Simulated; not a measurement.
# HfN: stress in a strained cell

HfN is deformed so: zz strain of +3 %. What stress and forces result, by LAPW, PAW and all-electron datasets made for the crystal?

Method: DFT LDA, scalar-relativistic.

### Step 1. The structure to begin with

The structure is cubic, space group Fm-3m (No. 225). The conventional cell has a = 4.518 Å, b = 4.518 Å, c = 4.518 Å, α = 90.00°, β = 90.00°, γ = 90.00°. Hf (site symmetry m-3m) has 6 N at 2.26 Å as nearest neighbours. Around N (site symmetry m-3m) lie 6 Hf at 2.26 Å.

Coordinates:

```xyz
2
Lattice="0.0000 2.2590 2.2590 2.2590 0.0000 2.2590 2.2590 2.2590 0.0000" Properties=species:S:1:pos:R:3 pbc="T T T"
Hf    0.0000    0.0000    0.0000
N     2.2590    2.2590    2.2590
```

Atoms are numbered in the order of the input: Hf1, N2.

### Step 2. The deformed structure

Space group Fm-3m before, I4/mmm after.

### Step 3. LAPW, all electrons

File input.yaml:

```yaml
crystal:
  lattice:
    - [0.0, 2.259, 2.32677]
    - [2.259, 0.0, 2.32677]
    - [2.259, 2.259, 0.0]
  atoms:
    - { symbol: Hf, position: [0.0, 0.0, 0.0] }
    - { symbol: "N", position: [0.5, 0.5, 0.5] }
kpoints:
  mp_grid: { grid: [10, 10, 10] }
  band_path:
    path:
      - [0.0, 0.0, 0.0]
      - [0.0, 0.5, 0.5]
      - [0.25, 0.75, 0.5]
      - [0.0, 0.5, 0.0]
      - [0.0, 0.0, 0.0]
      - [0.5, 0.5, 0.0]
      - [0.3678244886, 0.6321755114, 0.0]
      - [-0.3678244886, 0.3678244886, 0.0]
      - [0.0, 0.0, 0.0]
    npoints: 5
scf:
  occupations: { method: fermi_dirac, width: 0.03 }
hamiltonian:
  xc: lda
  pseudopotentials: { kind: all_electron, lapw: { basis_error: 0.001 } }
output:
  forces: true
  stress: true
  eigenvalues: true
```

Run with:

```
$ dft run input.yaml --threads 1 --pin off --max-ram 3072MiB --backend cpu --events-out ev --progress --plain --runs-dir out
```

Standard output, cut to the lines that bear on the results:

```text
LAPW: plane waves up to 9.477 Å⁻¹, error target 1.0e-3 eV per atom; small_component_spin mean_spin; N in spheres of 0.955 Å, 7 of its electrons in bands, Dirac shells []; Hf in spheres of 1.304 Å, 42 of its electrons in bands, Dirac shells []
[...]
Pseudopotentials: kind: all_electron
Pseudopotential: Hf, LAPW, valence charge 42, Koelling and Harmon's equation, gaussian nucleus
Pseudopotential: N, LAPW, valence charge 7, Koelling and Harmon's equation, gaussian nucleus
Functional definition: SPW92
[...]
Crystal: 2 atoms, lattice volume = 23.747 Å³
Basis set: ecut = 342.1854563732521 eV, 331 PW (Γ), exchange–correlation at level 2
Bands: 30, of which v1, the nominal top of the filled ones, is band 25 counted from 1 (24 counted from 0)
Symmetry: 16 space group operations
Space group: I4/mmm (ITA 139), of the structure as read, at distance tolerance 2.9e-5 Å
k-points: 102 of 1000
[...]
SCF iter   1: F=—  HF=-411491.729166 eV  |F-HF|=—  |Δ(HF+E_count)|=         —  Δρ=1.22e-1  dr2=4.68e0  ethr=9.56e-3  ⟨swp⟩=2.0  Hψ=19064  notcnv=0
[...]
the basis was enlarged: its passes take 164.8 KiB over the memory plan, 1 of 1 planned eigensolver slots
[...]
SCF iter  10: F=-411489.783486 eV  HF=-411489.783486 eV  |F-HF|=7.68e-9  |Δ(HF+E_count)|=   1.27e-7  Δρ=7.95e-6  dr2=1.35e-8  ethr=1.01e-9  ⟨swp⟩=2.0  Hψ=9144  notcnv=0
[...]
NSCF: frozen V_eff on 41 k-points
SCF converged after 10 iterations
Free energy (F): -411489.783486 eV
[...]
E sigma→0 (E₀):  -411489.782674 eV
Entropy (-TS):   -0.001624 eV (-0.812 meV/atom)
Fermi energy:    23.154041 eV
[...]
--- Forces (eV/Å), atoms counted from 1 ---
  atom   1  Hf     0.00000000     0.00000000    -0.00000000
  atom   2  N      0.00000000    -0.00000000     0.00000000
[...]
--- Stress (GPa, compression-positive) ---
      -12.425738       0.000000       0.000000
        0.000000     -12.425738       0.000000
        0.000000       0.000000     -23.163910
  P = ⅓ Tr σ = -16.0051 GPa (-160.051 kbar)
--- Band table (eV; the first three rows and the last of 102) ---
[...]
```

Run time: 33 s. Hardware: 1 thread of Arm Neoverse V2, shared host; peak memory 0.46 GiB.

Read from it: pressure -16.01 GPa; no gap.

### Step 4. PAW on the default files

File input.yaml:

```yaml
crystal:
  lattice:
    - [0.0, 2.259, 2.32677]
    - [2.259, 0.0, 2.32677]
    - [2.259, 2.259, 0.0]
  atoms:
    - { symbol: Hf, position: [0.0, 0.0, 0.0] }
    - { symbol: "N", position: [0.5, 0.5, 0.5] }
kpoints:
  mp_grid: { grid: [10, 10, 10] }
scf:
  occupations: { method: fermi_dirac, width: 0.03 }
hamiltonian:
  xc: lda
  pseudopotentials: { kind: paw }
output:
  forces: true
  stress: true
  eigenvalues: true
  efg: { contact_densities: true }
```

Run with:

```
$ dft run input.yaml --threads 1 --pin off --max-ram 3072MiB --backend cpu --events-out ev --progress --plain --runs-dir out
```

Standard output, cut to the lines that bear on the results:

```text
Hf: output.efg is read without spin–orbit coupling, which moves field gradients at and beside such atoms by some per cent and up to a factor of two; PAW files take it under magnetization.noncollinear and magnetization.spin_orbit
[...]
Pseudopotentials: kind: paw
Pseudopotential: Hf, paw, valence charge 26, recommended cutoff 420 eV (normal)
Pseudopotential: N, paw, valence charge 5, recommended cutoff 420 eV (normal)
[... 1 set-up line as earlier in the session ...]
[...]
Crystal: 2 atoms, lattice volume = 23.747 Å³
Basis set: ecut = 420 eV, 475 PW (Γ)
Bands: 20, of which v1, the nominal top of the filled ones, is band 16 counted from 1 (15 counted from 0)
[... 2 set-up lines as earlier in the session ...]
k-points: 102 of 1000
[...]
  atom   2  N      0.00000000     0.00000000     0.00000000
[...]
--- Stress (GPa, compression-positive) ---
      -12.526320       0.000000       0.000000
        0.000000     -12.526320       0.000000
        0.000000       0.000000     -23.257260
  P = ⅓ Tr σ = -16.1033 GPa (-161.033 kbar)
--- PAW observables at the nuclei: V_zz in 10²¹ V/m², potentials from the cell's mean, atoms counted from 1 ---
  atom   1  Hf V_zz =   +12.393233   η = 0.0000   by run symmetry: allowed
            electrostatic potential = -14186.169638 V   contact ρ = 7500129.002265 e/Å³
  atom   2  N  V_zz =    +0.986884   η = 0.0000   by run symmetry: allowed
            electrostatic potential = -527.154719 V   contact ρ = 1390.655034 e/Å³
--- Band table (eV; the first three rows and the last of 102) ---
  k-point 0: bands = ["-39.9829", "-8.4229", "-8.3902", "-8.3902", "5.6571", "10.0075", "10.0209", "10.0209", "10.0462", "10.1344", "10.1369", "10.1369", "19.8241", "19.9560", "19.9560", "22.1690", "22.4913", "22.4913", "23.8669", "24.8066"]
[...]
```

Wall time 4.5 s (1 thread of Arm Neoverse V2, shared host); peak memory 0.39 GiB.

In short: pressure -16.10 GPa; no gap; Vzz Hf1 12.39 (η = 0.00), N2 0.99 (η = 0.00) (10²¹ V/m²).

### Step 5. All-electron PAW on datasets made for the crystal

Edit input.yaml of step 4 so:

```diff
@@ -14,3 +14,3 @@
   xc: lda
-  pseudopotentials: { kind: paw }
+  pseudopotentials: { kind: all_electron, datasets: crystal }
 output:
```

Run with:

```
$ dft run input.yaml --threads 1 --pin off --max-ram 3072MiB --backend cpu --events-out ev --progress --plain --runs-dir out
```

Standard output, cut to the lines that bear on the results:

```text
[...]
band count auto-derived: 22 (N_el = 31.0; filled up to band 16; 20 by the electrons, moments and atoms)
Hf: output.efg is read without spin–orbit coupling, which moves field gradients at and beside such atoms by some per cent and up to a factor of two; PAW files take it under magnetization.noncollinear and magnetization.spin_orbit
[...]
[... 1 set-up line as earlier in the session ...]
Pseudopotential: Hf, paw, valence charge 26, recommended cutoff 420 eV (normal), Koelling and Harmon's equation, gaussian nucleus
Pseudopotential: N, paw, valence charge 5, recommended cutoff 420 eV (normal), Koelling and Harmon's equation, gaussian nucleus
[... 1 set-up line as earlier in the session ...]
[...]
Crystal: 2 atoms, lattice volume = 23.747 Å³
Basis set: ecut = 420 eV, 475 PW (Γ)
Bands: 22, of which v1, the nominal top of the filled ones, is band 16 counted from 1 (15 counted from 0)
[... 1 set-up line as earlier in the session ...]
[...]
  atom   2  N      0.00000000     0.00000000     0.00000000
[...]
--- Stress (GPa, compression-positive) ---
      -12.430212       0.000000       0.000000
        0.000000     -12.430212       0.000000
        0.000000       0.000000     -23.163894
  P = ⅓ Tr σ = -16.0081 GPa (-160.081 kbar)
--- PAW observables at the nuclei: V_zz in 10²¹ V/m², potentials from the cell's mean, atoms counted from 1 ---
  atom   1  Hf V_zz =   +12.326347   η = 0.0000   by run symmetry: allowed
            electrostatic potential = -14180.238159 V   contact ρ = 7496476.909036 e/Å³
  atom   2  N  V_zz =    +0.983592   η = 0.0000   by run symmetry: allowed
            electrostatic potential = -525.108580 V   contact ρ = 1390.908669 e/Å³
--- Band table (eV; the first three rows and the last of 102) ---
  k-point 0: bands = ["-39.6293", "-8.0703", "-8.0391", "-8.0391", "6.0054", "10.3579", "10.3700", "10.3700", "10.3960", "10.4841", "10.4866", "10.4866", "20.1749", "20.3055", "20.3055", "22.5113", "22.8344", "22.8344", "24.2111", "25.1494"]
[...]
```

It took 15 s on 1 thread of Arm Neoverse V2, shared host; peak memory 0.63 GiB.

This run gives: pressure -16.01 GPa; no gap; Vzz Hf1 12.33 (η = 0.00), N2 0.98 (η = 0.00) (10²¹ V/m²).

### Step 6. Stress and forces compared

Stress (GPa, compression positive):

```
          method      xx      yy      zz    yz    xz    xy
            LAPW  -12.43  -12.43  -23.16  0.00  0.00  0.00
             PAW  -12.53  -12.53  -23.26  0.00  0.00  0.00
crystal datasets  -12.43  -12.43  -23.16  0.00  0.00  0.00
```

| method | pressure (GPa) | Vzz Hf1 (10²¹ V/m²) | Vzz N2 (10²¹ V/m²) | SCF cycles, all passes |
| --- | --- | --- | --- | --- |
| LAPW | -16.01 | – | – | 10 |
| PAW | -16.10 | 12.39 | 0.99 | 7 |
| crystal datasets | -16.01 | 12.33 | 0.98 | 8 |

### Step 7. Outcome

| quantity | value |
| --- | --- |
| pressure | LAPW -16.01, PAW -16.10, crystal datasets -16.01 GPa |
| largest shear or deviatoric stress (LAPW) | 7.16 GPa |

What this shows: The largest part of the stress beyond the pressure is 7.16 GPa in size, in the zz component; the atoms are carried along and not relaxed. No run of the undeformed cell stands beside it, so the pressure holds what the given cell had before the change. PAW: stress within 0.10 GPa of LAPW. Crystal datasets: stress within 0.01 GPa of LAPW. Spin-orbit coupling is left out, though the cell holds Hf; in elements this heavy it can shift bands and gaps by tenths of an eV. 
